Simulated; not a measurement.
# PtSeS3: one candidate of a structure search, part 3 of 4

Where does this trial cell of PtSeS3 go when cell and atoms are let free?

DFT PBE, scalar-relativistic, plane waves, PAW. Earlier steps stand in the parts before.

### 5 Another rough relaxation

The end of the coarse run is made exact in the group found at a tolerance of 0.06 Å and reduced to its primitive cell.

Contents of input.yaml:

```yaml
crystal:
  lattice:
    - [3.0048687051, 1.7348617557, 3.2955314348]
    - [-3.0048687051, 1.7348617557, 3.2955314348]
    - [0.0, -3.4697235115, 3.2955314348]
  atoms:
    - { symbol: Pt, position: [0.0, 0.0, 0.0] }
    - { symbol: Se, position: [0.5, 0.5, 0.5] }
    - { symbol: S, position: [0.5, 0.0979334473, 0.9020665527] }
    - { symbol: S, position: [0.0979334473, 0.9020665527, 0.5] }
    - { symbol: S, position: [0.9020665527, 0.5, 0.0979334473] }
basis:
  ecutwfc: 420
kpoints:
  mp_grid: { grid: [6, 6, 6] }
hamiltonian:
  xc: pbe
scf:
  occupations: { method: gaussian, width: 0.1 }
  lower_state_search: "off"
output:
  forces: true
  stress: true
  eigenvalues: true
relax:
  adjacent_minimum: "off"
  f_tol: 0.04
  max_steps: 70
  cell: { stress_tol: 0.4 }
```

The run is started by

```console
> dft run input.yaml --threads 1 --pin off --max-ram 2560MiB --backend cpu --events-out ev --progress --plain --runs-dir out
```

Output:

```text
Warning: RAYON_NUM_THREADS=1 ignored (pool sized by the plan → 1); use --threads N
Engine: dft, aarch64-unknown-linux-gnu
Pseudopotentials: kind: paw
Pseudopotential: Pt, paw, valence charge 18, recommended cutoff 420 eV (normal), Pt.paw
Pseudopotential: Se, paw, valence charge 16, recommended cutoff 420 eV (normal), Se.paw
Pseudopotential: S, paw, valence charge 6, recommended cutoff 420 eV (normal), S.paw
Functional definition: PBE
  parameter kappa = 0.804
  parameter beta = 0.06672455060314922
  exchange = pbe_x(kappa = kappa, mu = beta*pi^2/3)
  correlation = pbe_c(beta = beta)
Crystal: 5 atoms, lattice volume = 103.078 Å³
Basis set: ecut = 420 eV, 1991 PW (Γ), exchange–correlation on 64×64×64 points (8 copies of the dense FFT grid, shifted against one another)
Bands: 32, of which v1, the nominal top of the filled ones, is band 26 counted from 1 (25 counted from 0)
Symmetry: 6 space group operations
Space group: R32 (ITA 155), of the structure as read, at distance tolerance 4.7e-5 Å
k-points: 32 of 216 (time reversal used)
Non-local potential: Pt, projectors of the file, l = 0: 3, l = 1: 2, l = 2: 2, l = 3: 1
Non-local potential: Se, projectors of the file, l = 0: 2, l = 1: 2, l = 2: 3, l = 3: 1
Non-local potential: S, projectors of the file, l = 0: 2, l = 1: 2, l = 2: 2
PAW form: soft (Blöchl's): semilocal exchange-correlation on the pseudo side does not see the compensation charge
PAW one-centre angular grid: Pt, 590 points (default); XC on 64 Gauss nodes
PAW one-centre angular grid: Se, 590 points (default); XC on 64 Gauss nodes
PAW one-centre angular grid: S, 110 points (default); XC on 64 Gauss nodes
Initial density: superposition of atomic densities (neutral atoms: chi_scale 0, normalization atom), corrected by the library's trained network
Initial wavefunctions: pseudopotential atomic-orbital guess
Functional: x = pbe(κ = 0.804, μ = 0.2195149727645171), c = pbe(β = 0.06672455060314922)
SCF iter   1: F=—  HF=-20696.516265 eV  |F-HF|=—  |Δ(HF+E_count)|=         —  Δρ=6.84e-3  dr2=4.81e-2  ethr=1.77e-3  ⟨swp⟩=6.4  Hψ=4264  notcnv=0
preconditioner: auto → LDOS  [metal: Δε(μ)=0.019 eV  Ē_g=8.596 eV  σ=0.100 eV  W_gap=0.11  n_scr=20 (ndim 8)  ℏωp=21.3 eV  f_vac=0.015  D(μ)=5.03/eV (n_scr^D=50)  β→1.0]
SCF iter   2: F=—  HF=-20696.513696 eV  |F-HF|=—  |Δ(HF+E_count)|=   2.57e-3  Δρ=2.46e-3  dr2=6.19e-3  ethr=9.25e-5  ⟨swp⟩=2.4  Hψ=1934  notcnv=0  defer=14
SCF iter   3: F=—  HF=-20696.512361 eV  |F-HF|=—  |Δ(HF+E_count)|=   1.34e-3  Δρ=7.56e-4  dr2=1.32e-3  ethr=1.19e-5  ⟨swp⟩=2.0  Hψ=1510  notcnv=0  defer=14
SCF iter   4: F=—  HF=-20696.512195 eV  |F-HF|=—  |Δ(HF+E_count)|=   1.66e-4  Δρ=3.43e-4  dr2=1.66e-4  ethr=2.54e-6  ⟨swp⟩=2.2  Hψ=1348  notcnv=0  defer=14
SCF iter   5: F=—  HF=-20696.512157 eV  |F-HF|=—  |Δ(HF+E_count)|=   3.84e-5  Δρ=7.07e-5  dr2=8.93e-6  ethr=3.19e-7  ⟨swp⟩=2.8  Hψ=1577  notcnv=0  defer=14
SCF iter   6: F=—  HF=-20696.512409 eV  |F-HF|=—  |Δ(HF+E_count)|=   2.52e-4  Δρ=1.66e-5  dr2=4.61e-7  ethr=1.72e-8  ⟨swp⟩=2.0  Hψ=1456  notcnv=0  defer=14
SCF iter   7: F=-20696.512409 eV  HF=-20696.512409 eV  |F-HF|=3.56e-8  |Δ(HF+E_count)|=   1.14e-8  Δρ=5.58e-6  dr2=5.46e-8  ethr=1.92e-10  ⟨swp⟩=7.7  Hψ=4082  notcnv=0
SCF 1 converged in 7 iterations: F = -20696.512409 eV  dr2 = 5.46e-8
relax step   1: F+E_penalty+E_count = -20696.51240897 eV  Δ(F+E_penalty+E_count) = +0.000e0 eV  max|allowed force component| = 2.074e-1 eV/Å  Δτ_max = 0.0000 Å  P = -0.274 GPa  Ω = 103.078 Å³  (7 SCF iters, dr2 threshold 1.00e-7 eV, accepted)
Crystal: 5 atoms, lattice volume = 103.197 Å³
Basis set: ecut = 420 eV, 1973 PW (Γ), exchange–correlation on 64×64×64 points (8 copies of the dense FFT grid, shifted against one another)
Initial density: handed on by an earlier stage of this run
Initial wavefunctions: those handed on with the density
iter 1 solved again at ethr=9.23e-6 eV; its pass at ethr=3.10e-3 eV (dr2=4.80e-3 eV) is discarded
SCF iter   1: F=—  HF=-20696.527326 eV  |F-HF|=—  |Δ(HF+E_count)|=         —  Δρ=2.67e-3  dr2=4.78e-3  ethr=9.23e-6  ⟨swp⟩=1.0  Hψ=5828  notcnv=0
preconditioner: auto → LDOS  [metal: Δε(μ)=0.063 eV  Ē_g=8.624 eV  σ=0.100 eV  W_gap=0.31  n_scr=20 (ndim 8)  ℏωp=21.3 eV  f_vac=0.010  D(μ)=5.41/eV (n_scr^D=50)  β→1.0]
SCF iter   2: F=—  HF=-20696.526754 eV  |F-HF|=—  |Δ(HF+E_count)|=   5.72e-4  Δρ=8.80e-4  dr2=9.61e-4  ethr=9.19e-6  ⟨swp⟩=2.0  Hψ=1521  notcnv=0
SCF iter   3: F=—  HF=-20696.526576 eV  |F-HF|=—  |Δ(HF+E_count)|=   1.78e-4  Δρ=3.63e-4  dr2=1.92e-4  ethr=1.85e-6  ⟨swp⟩=2.0  Hψ=1449  notcnv=0
SCF iter   4: F=—  HF=-20696.526449 eV  |F-HF|=—  |Δ(HF+E_count)|=   1.27e-4  Δρ=1.66e-4  dr2=4.72e-5  ethr=3.69e-7  ⟨swp⟩=2.0  Hψ=1457  notcnv=0
SCF iter   5: F=—  HF=-20696.526440 eV  |F-HF|=—  |Δ(HF+E_count)|=   9.92e-6  Δρ=4.44e-5  dr2=3.99e-6  ethr=9.07e-8  ⟨swp⟩=2.3  Hψ=1661  notcnv=0
SCF iter   6: F=-20696.526439 eV  HF=-20696.526439 eV  |F-HF|=4.29e-8  |Δ(HF+E_count)|=   8.89e-7  Δρ=6.50e-6  dr2=4.35e-8  ethr=9.62e-10  ⟨swp⟩=3.2  Hψ=4376  notcnv=0
SCF 2 converged in 6 iterations: F = -20696.526439 eV  dr2 = 4.35e-8
relax step   2: F+E_penalty+E_count = -20696.52643859 eV  Δ(F+E_penalty+E_count) = -1.403e-2 eV  max|allowed force component| = 5.395e-2 eV/Å  Δτ_max = 0.0353 Å  P = -0.243 GPa  Ω = 103.197 Å³  energy of the carried Pulay correction = -1.260e-5 eV  (6 SCF iters, dr2 threshold 5.00e-7 eV, accepted)
Crystal: 5 atoms, lattice volume = 102.898 Å³
iter 1 solved again at ethr=4.50e-7 eV; its pass at ethr=3.10e-3 eV (dr2=2.34e-4 eV) is discarded
SCF iter   1: F=—  HF=-20696.527578 eV  |F-HF|=—  |Δ(HF+E_count)|=         —  Δρ=5.24e-4  dr2=1.74e-4  ethr=4.50e-7  ⟨swp⟩=3.0  Hψ=5034  notcnv=0
preconditioner: auto → Kerker (q_TF=auto, 2.435 Å⁻¹)  [metal: Δε(μ)=0.014 eV  Ē_g=8.644 eV  σ=0.100 eV  W_gap=0.08  n_scr=20 (ndim 8)  ℏωp=21.3 eV  f_vac=0.009  D(μ)=5.47/eV (n_scr^D=50)]
SCF iter   2: F=—  HF=-20696.527433 eV  |F-HF|=—  |Δ(HF+E_count)|=   1.45e-4  Δρ=2.84e-4  dr2=5.55e-5  ethr=3.34e-7  ⟨swp⟩=1.0  Hψ=1024  notcnv=0
SCF iter   3: F=—  HF=-20696.527425 eV  |F-HF|=—  |Δ(HF+E_count)|=   8.75e-6  Δρ=3.65e-5  dr2=1.92e-6  ethr=1.07e-7  ⟨swp⟩=2.4  Hψ=1654  notcnv=0
SCF iter   4: F=—  HF=-20696.527425 eV  |F-HF|=—  |Δ(HF+E_count)|=   1.16e-7  Δρ=1.88e-5  dr2=6.62e-7  ethr=3.69e-9  ⟨swp⟩=2.0  Hψ=1637  notcnv=0
iter 5 did not close the SCF: its close was put off for the readings that it lacked (scf_convergence_deferred on its scf_iter line)
SCF iter   5: F=-20696.527425 eV  HF=-20696.527425 eV  |F-HF|=2.90e-8  |Δ(HF+E_count)|=   8.54e-8  Δρ=6.62e-6  dr2=5.25e-8  ethr=1.27e-9  ⟨swp⟩=2.1  Hψ=1710  notcnv=0
SCF iter   6: F=-20696.527425 eV  HF=-20696.527425 eV  |F-HF|=4.65e-9  |Δ(HF+E_count)|=   3.48e-8  Δρ=1.93e-6  dr2=5.44e-9  ethr=1.01e-10  ⟨swp⟩=2.2  Hψ=3112  notcnv=0
SCF 3 converged in 6 iterations: F = -20696.527425 eV  dr2 = 5.44e-9
relax step   3: F+E_penalty+E_count = -20696.52742465 eV  Δ(F+E_penalty+E_count) = -9.861e-4 eV  max|allowed force component| = 7.007e-3 eV/Å  Δτ_max = 0.0053 Å  P = +0.074 GPa  Ω = 102.898 Å³  energy of the carried Pulay correction = +1.910e-5 eV  (6 SCF iters, dr2 threshold 1.82e-7 eV, accepted)
Initial wavefunctions: pseudopotential atomic-orbital guess (no wavefunctions were taken with the density)
iter 1 solved again at ethr=1.89e-7 eV; its pass at ethr=3.10e-3 eV (dr2=9.85e-5 eV) is discarded
SCF iter   1: F=—  HF=-20696.527182 eV  |F-HF|=—  |Δ(HF+E_count)|=         —  Δρ=1.56e-4  dr2=5.82e-7  ethr=1.89e-7  ⟨swp⟩=3.0  Hψ=6827  notcnv=0
preconditioner: auto → Kerker (q_TF=auto, 2.435 Å⁻¹)  [metal: Δε(μ)=0.013 eV  Ē_g=8.644 eV  σ=0.100 eV  W_gap=0.07  n_scr=20 (ndim 8)  ℏωp=21.3 eV  f_vac=0.010  D(μ)=5.47/eV (n_scr^D=50)]
SCF iter   2: F=—  HF=-20696.527308 eV  |F-HF|=—  |Δ(HF+E_count)|=   1.25e-4  Δρ=7.91e-5  dr2=1.46e-7  ethr=1.12e-9  ⟨swp⟩=2.2  Hψ=1573  notcnv=0
iter 3 did not close the SCF: its close was put off for the readings that it lacked (scf_convergence_deferred on its scf_iter line)
SCF iter   3: F=-20696.527392 eV  HF=-20696.527392 eV  |F-HF|=2.23e-8  |Δ(HF+E_count)|=   8.37e-5  Δρ=1.71e-6  dr2=1.11e-9  ethr=2.82e-10  ⟨swp⟩=2.2  Hψ=1409  notcnv=0
iter 4 did not close the SCF: its close was put off for the readings that it lacked (scf_convergence_deferred on its scf_iter line)
SCF iter   4: F=-20696.527392 eV  HF=-20696.527392 eV  |F-HF|=2.26e-10  |Δ(HF+E_count)|=   2.21e-8  Δρ=5.18e-7  dr2=3.29e-10  ethr=2.13e-12  ⟨swp⟩=2.5  Hψ=1740  notcnv=0
iter 5 did not close the SCF: its close was put off for the readings that it lacked (scf_convergence_deferred on its scf_iter line)
SCF iter   5: F=-20696.527392 eV  HF=-20696.527392 eV  |F-HF|=5.09e-11  |Δ(HF+E_count)|=  2.47e-10  Δρ=1.79e-7  dr2=5.62e-11  ethr=1.00e-12  ⟨swp⟩=2.8  Hψ=1757  notcnv=0
SCF iter   6: F=-20696.527392 eV  HF=-20696.527392 eV  |F-HF|=3.64e-12  |Δ(HF+E_count)|=  6.18e-11  Δρ=8.30e-8  dr2=1.18e-11  ethr=1.00e-12  ⟨swp⟩=2.2  Hψ=2935  notcnv=0
SCF 4 converged in 6 iterations: F = -20696.527392 eV  dr2 = 1.18e-11
relax step   4: F+E_penalty+E_count = -20696.52739160 eV  Δ(F+E_penalty+E_count) = +3.305e-5 eV  max|allowed force component| = 7.000e-3 eV/Å  Δτ_max = 0.0000 Å  P = +0.074 GPa  Ω = 102.898 Å³  stress off target by 1.30e-1 GPa  SCF on the basis re-selected at this cell (its energy is not comparable with the rows above)  (6 SCF iters)
basis re-selected at this cell: Δ(F+E_penalty+E_count) = +3.305e-5 eV, ΔP = +0.000 GPa vs the last step (what re-selecting the basis moved, of the pressure what is left beyond the Pulay correction that the steps carried, after the strain that the cell walked since its last selection, with what the two solves' SCF thresholds leave and, on support functions, any second-order correction that the steps lacked; it is no measure of the basis error at this ecutwfc). This SCF's stress stands 1.30e-1 GPa from its target on what of the cell is left free (relax.cell.stress_tol is 4.00e-1 GPa) and its largest allowed force component is 7.00e-3 eV/Å (relax.f_tol is 4.00e-2 eV/Å): within both
SCF converged after 6 iterations
Free energy (F): -20696.527392 eV
Harris-Foulkes:  -20696.527392 eV  (|F-HF|=3.64e-12)
Internal energy: -20696.500045 eV  (E = F + TS)
E sigma→0 (E₀):  -20696.513718 eV
Entropy (-TS):   -0.027346 eV (-5.469 meV/atom)
Fermi energy:    8.728199 eV
--- Per-component energies (eV) ---
  E_band       = -742.791068
  E_kinetic    = 1068.296661
  E_local      = -5533.443764  (includes V_loc(G=0)·N_el)
  E_nonlocal   = -306.468779
  E_hartree    = 2386.695471
  E_xc         = -653.106408
  E_vxc        = -657.758324  (∫ρ·V_xc dr)
  E_paw        = -13167.121864  (= ΣΔE_a)
  E_vpaw       = -86.807361  (= ΣTr[D̂ρ^β])
  E_aug_tail   = -0.000373  (compensation charges beyond the density's cutoff)
  E_ewald      = -4491.350988
  E_smearing   = -0.027346  (= −TS)
  E_closure    = 0.000000  (closes the sum)
  Σ components = -20696.527392   (vs F -20696.527392, Δ=0.00e0)
--- Forces (eV/Å), atoms counted from 1 ---
  atom   1  Pt     0.00000000    -0.00000000     0.00000000
  atom   2  Se     0.00000000    -0.00000000     0.00000000
  atom   3  S     -0.00349979     0.00606181     0.00000000
  atom   4  S      0.00699958     0.00000000     0.00000000
  atom   5  S     -0.00349979    -0.00606181    -0.00000000
  max |Σ_I F_I| component: 8.33e-17 eV/Å
--- Stress (GPa, compression-positive) ---
        0.045611      -0.000000      -0.000000
       -0.000000       0.045611      -0.000000
       -0.000000      -0.000000       0.130375
  P = ⅓ Tr σ = 0.0739 GPa (0.739 kbar)
--- Band table (eV; the first three rows and the last of 32) ---
  k-point 0: bands = ["-90.1825", "-44.5130", "-44.3564", "-44.3564", "-40.0394", "-40.0394", "-39.7939", "-39.7939", "-39.7145", "-6.8758", "-3.9469", "-3.9469", "-2.9998", "2.3474", "2.3474", "3.9732", "3.9732", "3.9885", "5.1911", "6.9264", "6.9264", "6.9304", "7.1213", "7.1213", "7.6428", "7.7981", "8.2600", "8.2600", "11.2669", "11.2723", "11.2723", "14.3277"]
  k-point 1: bands = ["-90.1825", "-44.5130", "-44.3565", "-44.3564", "-40.0394", "-40.0394", "-39.7939", "-39.7939", "-39.7145", "-6.7588", "-4.2553", "-3.9422", "-2.8164", "2.4101", "2.6188", "3.6987", "3.7425", "4.2474", "5.0509", "6.3962", "6.7069", "6.8163", "7.0561", "7.2253", "7.4393", "7.8733", "8.2423", "8.9209", "10.9313", "11.3297", "11.9138", "14.1426"]
  k-point 2: bands = ["-90.1825", "-44.5131", "-44.3566", "-44.3564", "-40.0394", "-40.0394", "-39.7939", "-39.7939", "-39.7145", "-6.4492", "-4.8237", "-3.9603", "-2.5075", "2.6071", "3.0233", "3.2413", "3.5972", "4.2667", "4.9491", "5.9895", "6.3471", "6.6156", "6.8273", "7.1556", "7.2564", "8.1733", "8.3586", "9.1258", "10.7492", "11.2751", "13.0073", "14.9101"]
  k-point 31: bands = ["-90.1825", "-44.5135", "-44.3567", "-44.3567", "-40.0394", "-40.0394", "-39.7939", "-39.7939", "-39.7145", "-6.1384", "-4.0486", "-4.0486", "-2.7526", "1.2884", "2.3998", "2.3998", "2.9035", "3.4273", "3.4273", "5.6919", "5.6919", "6.6763", "8.4129", "8.4818", "8.4818", "9.1692", "9.9564", "9.9564", "11.7878", "11.7878", "15.7662", "15.7662"]
--- Relaxed structure (3 steps of the walk, 3 accepted, 1 SCFs on fresh bases) ---
  F+E_penalty+E_count = -20696.52739160 eV   max|allowed force component| = 7.000e-3 eV/Å   (the final SCF, on the basis selected at the relaxed cell)
  cell:  # Å, volume = 102.8983 Å³
    - [3.023563503998984, 1.7456552029293093, 3.2492216691251574]
    - [-3.023563503998984, 1.7456552029293093, 3.2492216691251574]
    - [-9.550363381599321e-19, -3.4913104059079156, 3.2492216690986715]
  atoms:
    - { symbol: Pt, position: [-5.773042506151421e-20, 5.773042506151375e-20, -2.3375227964481994e-34] }
    - { symbol: Se, position: [0.4999999999999999, 0.4999999999999999, 0.4999999999999999] }
    - { symbol: S, position: [0.5, 0.10469498118071519, 0.8953050188192845] }
    - { symbol: S, position: [0.10469498118071513, 0.8953050188192846, 0.4999999999999999] }
    - { symbol: S, position: [0.8953050188192846, 0.4999999999999998, 0.10469498118071546] }
```

Wall time 41 s (1 thread of Arm Neoverse V1, shared host); peak memory 0.39 GiB.

The steps of the relaxation:

| step | E - E(step 1) (eV/cell) | largest force component (eV/Å) | pressure (GPa) | volume (Å³) |
| --- | --- | --- | --- | --- |
| 1 | 0.0000 | 0.2074 | -0.27 | 103.08 |
| 2 | -0.0140 | 0.0539 | -0.24 | 103.20 |
| 3 | -0.0150 | 0.0070 | 0.07 | 102.90 |
| 4 | -0.0150 | 0.0070 | 0.07 | 102.90 |

Step 1 is the start. Step 4 repeats the geometry before it on a plane-wave basis chosen anew for that cell, so its energy need not be comparable with the rows above.

Lengths and angles in the start's conventional setting:

|  | before | after | change |
| --- | --- | --- | --- |
| a (Å) | 6.010 | 6.047 | +0.6 % |
| b (Å) | 6.010 | 6.047 | +0.6 % |
| c (Å) | 9.887 | 9.748 | -1.4 % |
| volume (Å³/atom) | 20.62 | 20.58 | -0.2 % |
| shortest distance (Å) | 2.416 | 2.390 | -1.1 % |
| space group (0.01 Å) | R32 | R32 | same |

Forces and stress were held to the start's 6 operations: a distortion of lower symmetry was not tested.

### 6 Spin check on a coarse mesh

Contents of input.yaml:

```yaml
crystal:
  lattice:
    - [3.023563504, 1.7456552029, 3.2492216691]
    - [-3.023563504, 1.7456552029, 3.2492216691]
    - [0.0, -3.4913104059, 3.2492216691]
  atoms:
    - { symbol: Pt, position: [0.0, 0.0, 0.0], spin: 1.0 }
    - { symbol: Se, position: [0.5, 0.5, 0.5] }
    - { symbol: S, position: [0.5, 0.1046949812, 0.8953050188] }
    - { symbol: S, position: [0.1046949812, 0.8953050188, 0.5] }
    - { symbol: S, position: [0.8953050188, 0.5, 0.1046949812] }
basis:
  ecutwfc: 420
kpoints:
  mp_grid: { grid: [6, 6, 6] }
hamiltonian:
  xc: pbe
scf:
  occupations: { method: gaussian, width: 0.1 }
  lower_state_search: "off"
output:
  forces: true
  stress: true
  eigenvalues: true
  populations: true
magnetization:
  spin_polarized: true
```

The run is started by

```console
> dft run input.yaml --threads 1 --pin off --max-ram 2560MiB --backend cpu --events-out ev --progress --plain --runs-dir out
```

Output (excerpt; [...] marks lines left out):

```text
[...]
SCF converged after 17 iterations
Magnetization: 0.0000 μB (26.0000 up, 26.0000 down)
Absolute magnetization: 0.0000 μB (∫|ρ↑−ρ↓|, with the PAW one-centre terms)
Spin contamination: 0.0000 ħ² per cell (⟨S²⟩ above its minimum at these occupations)
[...]
        0.000000       0.045610      -0.000000
        0.000000      -0.000000       0.130381
  P = ⅓ Tr σ = 0.0739 GPa (0.739 kbar)
--- Band table (eV; the first three rows and the last of 64) ---
[...]
--- Löwdin populations: 5 sites ---
  site symbol       q [e]    m [muB]
     0     Pt     17.4307     0.0000
     1     Se     15.7053    -0.0000
     2      S      6.1727     0.0000
     3      S      6.1727     0.0000
     4      S      6.1727     0.0000
  spilling = 0.006653 (of n_electrons = 52.000000)
```

Run time: 40 s. Hardware: 1 thread of Arm Neoverse V1, shared host; peak memory 0.42 GiB.

Per atom:

| atom | Löwdin electrons |
| --- | --- |
| Pt1 | 17.43 |
| Se2 | 15.71 |
| S3 | 6.17 |
| S4 | 6.17 |
| S5 | 6.17 |

The Löwdin counts miss 0.35 of the 52 electrons, which the atomic orbitals do not span, so they are no charges.

The same cell is solved with trial moments on Pt. The largest site moment that stays is 0.00 μB and the cell's total 0.00 μB. The workflow keeps spin only above 0.25 μB on a site, so the next run goes without spin.

(Continued in part 4 of 4.)
